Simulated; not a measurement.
## Molecular dynamics of K5Cr2O16, charge -1

Input file:

```yaml
crystal:
  lattice:
    - [6.82788, 0.0, 0.0]
    - [0.0, 6.82788, 0.0]
    - [0.0, 0.0, 7.725072]
  atoms:
    - { symbol: K, position: [0.0, 0.0, 0.5] }
    - { symbol: K, position: [0.0, 0.5, 0.25] }
    - { symbol: K, position: [0.5, 0.0, 0.25] }
    - { symbol: Cr, position: [0.0, 0.0, 0.0], spin: 1.5 }
    - { symbol: O, position: [0.13483, 0.13483, 0.1825] }
    - { symbol: O, position: [0.13483, 0.86517, 0.8175] }
    - { symbol: O, position: [0.36517, 0.36517, 0.6825] }
    - { symbol: O, position: [0.86517, 0.13483, 0.8175] }
    - { symbol: O, position: [0.20661, 0.20661, 0.0131] }
    - { symbol: O, position: [0.70661, 0.29339, 0.4869] }
    - { symbol: O, position: [0.29339, 0.29339, 0.5131] }
    - { symbol: O, position: [0.29339, 0.70661, 0.4869] }
    - { symbol: K, position: [0.5, 0.5, 0.0] }
    - { symbol: K, position: [0.5, 0.0, 0.75] }
    - { symbol: Cr, position: [0.5, 0.5, 0.5], spin: 1.5 }
    - { symbol: O, position: [0.63483, 0.63483, 0.6825] }
    - { symbol: O, position: [0.63483, 0.36517, 0.3175] }
    - { symbol: O, position: [0.86517, 0.86517, 0.1825] }
    - { symbol: O, position: [0.36517, 0.63483, 0.3175] }
    - { symbol: O, position: [0.70661, 0.70661, 0.5131] }
    - { symbol: O, position: [0.20661, 0.79339, 0.9869] }
    - { symbol: O, position: [0.79339, 0.79339, 0.0131] }
    - { symbol: O, position: [0.79339, 0.20661, 0.9869] }
magnetization:
  spin_polarized: true
total_charge: -1
basis:
  ecutwfc: 420.0
kpoints:
  mp_grid: { grid: [1, 1, 1] }
hamiltonian:
  xc: pbesol
scf:
  occupations: { method: fermi_dirac, width: 0.05 }
  lower_state_search: "off"
md:
  timestep: 1.5
  n_steps: 230
  ensemble: nvt_nose_hoover
  temperature: 500.0
  initial_velocities: maxwell_boltzmann
  seed: 616504
  nose_hoover: { tau: 200.0, chain_length: 3 }
```

Launched with:

```bash
$ dft run input.yaml --threads 2 --pin off --max-ram 5120MiB --backend cpu --events-out ev --progress --plain --runs-dir out
```

It starts from an unrelaxed structure (largest force component 1.92 eV/Å).

Output, in part (step lines):

```
md step     0: t =     0.00 fs  T =   500.0 K  F+E_penalty+E_count = -23231.57286439 eV  E_kin = 1.421860 eV  conserved = -23230.15100440 eV  (19 SCF iters)
md step     1: t =     1.50 fs  T =   482.9 K  F+E_penalty+E_count = -23231.52337903 eV  E_kin = 1.373092 eV  conserved = -23230.15028796 eV  (11 SCF iters)
md step     2: t =     3.00 fs  T =   475.1 K  F+E_penalty+E_count = -23231.50142940 eV  E_kin = 1.351094 eV  conserved = -23230.15034137 eV  (11 SCF iters)
md step     3: t =     4.50 fs  T =   476.6 K  F+E_penalty+E_count = -23231.50637892 eV  E_kin = 1.355396 eV  conserved = -23230.15100223 eV  (11 SCF iters)
md step     4: t =     6.00 fs  T =   484.1 K  F+E_penalty+E_count = -23231.52843253 eV  E_kin = 1.376508 eV  conserved = -23230.15196311 eV  (11 SCF iters)
md step     5: t =     7.50 fs  T =   492.5 K  F+E_penalty+E_count = -23231.55333501 eV  E_kin = 1.400542 eV  conserved = -23230.15285706 eV  (11 SCF iters)
md step     6: t =     9.00 fs  T =   497.5 K  F+E_penalty+E_count = -23231.56800881 eV  E_kin = 1.414722 eV  conserved = -23230.15337887 eV  (11 SCF iters)
md step     7: t =    10.50 fs  T =   496.5 K  F+E_penalty+E_count = -23231.56522759 eV  E_kin = 1.411930 eV  conserved = -23230.15341888 eV  (11 SCF iters)
[... lines left out ...]
md step   230: t =   345.00 fs  T =   422.8 K  F+E_penalty+E_count = -23230.70506676 eV  E_kin = 1.202357 eV  conserved = -23230.14582590 eV  (11 SCF iters)
```

The steps, from the saved trajectory:

```json
{"time (fs)": "0.0", "T (K)": "500", "potential energy less start (eV)": "0.000", "conserved less start (meV/atom)": "0.00"}
{"time (fs)": "10.5", "T (K)": "497", "potential energy less start (eV)": "0.008", "conserved less start (meV/atom)": "-0.10"}
{"time (fs)": "21.0", "T (K)": "413", "potential energy less start (eV)": "0.246", "conserved less start (meV/atom)": "-0.03"}
{"time (fs)": "31.5", "T (K)": "364", "potential energy less start (eV)": "0.388", "conserved less start (meV/atom)": "-0.05"}
{"time (fs)": "42.0", "T (K)": "373", "potential energy less start (eV)": "0.364", "conserved less start (meV/atom)": "-0.09"}
{"time (fs)": "52.5", "T (K)": "392", "potential energy less start (eV)": "0.313", "conserved less start (meV/atom)": "-0.07"}
{"time (fs)": "63.0", "T (K)": "372", "potential energy less start (eV)": "0.377", "conserved less start (meV/atom)": "-0.08"}
{"time (fs)": "73.5", "T (K)": "354", "potential energy less start (eV)": "0.437", "conserved less start (meV/atom)": "-0.05"}
{"time (fs)": "84.0", "T (K)": "333", "potential energy less start (eV)": "0.505", "conserved less start (meV/atom)": "-0.01"}
{"time (fs)": "94.5", "T (K)": "418", "potential energy less start (eV)": "0.273", "conserved less start (meV/atom)": "-0.11"}
{"time (fs)": "105.0", "T (K)": "358", "potential energy less start (eV)": "0.459", "conserved less start (meV/atom)": "0.02"}
{"time (fs)": "115.5", "T (K)": "379", "potential energy less start (eV)": "0.415", "conserved less start (meV/atom)": "-0.01"}
{"time (fs)": "126.0", "T (K)": "463", "potential energy less start (eV)": "0.191", "conserved less start (meV/atom)": "-0.10"}
{"time (fs)": "136.5", "T (K)": "375", "potential energy less start (eV)": "0.465", "conserved less start (meV/atom)": "0.07"}
{"time (fs)": "147.0", "T (K)": "449", "potential energy less start (eV)": "0.269", "conserved less start (meV/atom)": "-0.12"}
{"time (fs)": "157.5", "T (K)": "366", "potential energy less start (eV)": "0.531", "conserved less start (meV/atom)": "0.04"}
{"time (fs)": "168.0", "T (K)": "396", "potential energy less start (eV)": "0.469", "conserved less start (meV/atom)": "0.00"}
{"time (fs)": "178.5", "T (K)": "446", "potential energy less start (eV)": "0.349", "conserved less start (meV/atom)": "-0.09"}
{"time (fs)": "189.0", "T (K)": "426", "potential energy less start (eV)": "0.438", "conserved less start (meV/atom)": "0.04"}
{"time (fs)": "199.5", "T (K)": "490", "potential energy less start (eV)": "0.285", "conserved less start (meV/atom)": "-0.09"}
{"time (fs)": "210.0", "T (K)": "347", "potential energy less start (eV)": "0.721", "conserved less start (meV/atom)": "0.08"}
{"time (fs)": "220.5", "T (K)": "395", "potential energy less start (eV)": "0.612", "conserved less start (meV/atom)": "0.03"}
{"time (fs)": "231.0", "T (K)": "527", "potential energy less start (eV)": "0.263", "conserved less start (meV/atom)": "-0.18"}
{"time (fs)": "241.5", "T (K)": "339", "potential energy less start (eV)": "0.838", "conserved less start (meV/atom)": "0.20"}
{"time (fs)": "252.0", "T (K)": "499", "potential energy less start (eV)": "0.408", "conserved less start (meV/atom)": "-0.08"}
{"time (fs)": "262.5", "T (K)": "553", "potential energy less start (eV)": "0.289", "conserved less start (meV/atom)": "-0.10"}
{"time (fs)": "273.0", "T (K)": "375", "potential energy less start (eV)": "0.835", "conserved less start (meV/atom)": "0.20"}
{"time (fs)": "283.5", "T (K)": "502", "potential energy less start (eV)": "0.492", "conserved less start (meV/atom)": "-0.10"}
{"time (fs)": "294.0", "T (K)": "453", "potential energy less start (eV)": "0.665", "conserved less start (meV/atom)": "0.15"}
{"time (fs)": "304.5", "T (K)": "441", "potential energy less start (eV)": "0.729", "conserved less start (meV/atom)": "0.16"}
{"time (fs)": "315.0", "T (K)": "554", "potential energy less start (eV)": "0.426", "conserved less start (meV/atom)": "0.01"}
{"time (fs)": "325.5", "T (K)": "536", "potential energy less start (eV)": "0.510", "conserved less start (meV/atom)": "0.22"}
{"time (fs)": "336.0", "T (K)": "567", "potential energy less start (eV)": "0.439", "conserved less start (meV/atom)": "0.01"}
```

The run went to its last step. The conserved energy stayed within 0.28 meV per atom of its start (net change 0.23 meV per atom), so the integration is sound. A run of 0.34 ps of so small a system gives no equilibrium averages. No Hubbard correction was used and the magnetic state wasn't searched. Limits of this set-up: coarse k mesh, charged cell in a uniform background, uncorrected.

Mean squared displacements from the first frame to the last, about the centre of mass: K 0.07 Å², Cr 0.01 Å², O 0.07 Å².

Last frame:

```xyz
23
Lattice="6.8279 0.0000 0.0000 0.0000 6.8279 0.0000 0.0000 0.0000 7.7251" Properties=species:S:1:pos:R:3
K 0.135 -0.207 3.735
K 0.088 3.366 2.260
K 3.191 0.139 1.723
Cr -0.077 -0.005 0.047
O 0.731 0.928 1.488
O 1.002 6.177 6.391
O 2.655 2.535 5.069
O 5.798 0.675 6.341
O 1.073 1.605 0.117
O 4.877 2.017 3.757
O 1.940 2.223 3.811
O 2.186 4.872 3.670
K 3.402 3.562 0.001
K 3.490 -0.071 5.790
Cr 3.442 3.478 3.802
O 4.265 4.169 5.306
O 4.312 2.503 2.469
O 6.026 5.867 1.447
O 2.736 4.318 2.342
O 4.955 4.579 4.171
O 1.515 5.658 7.694
O 5.494 5.254 0.184
O 5.060 1.144 7.612
```

Run time: 16 min on 2 threads of Arm Neoverse V1, on a shared host, peak memory 0.58 GiB.
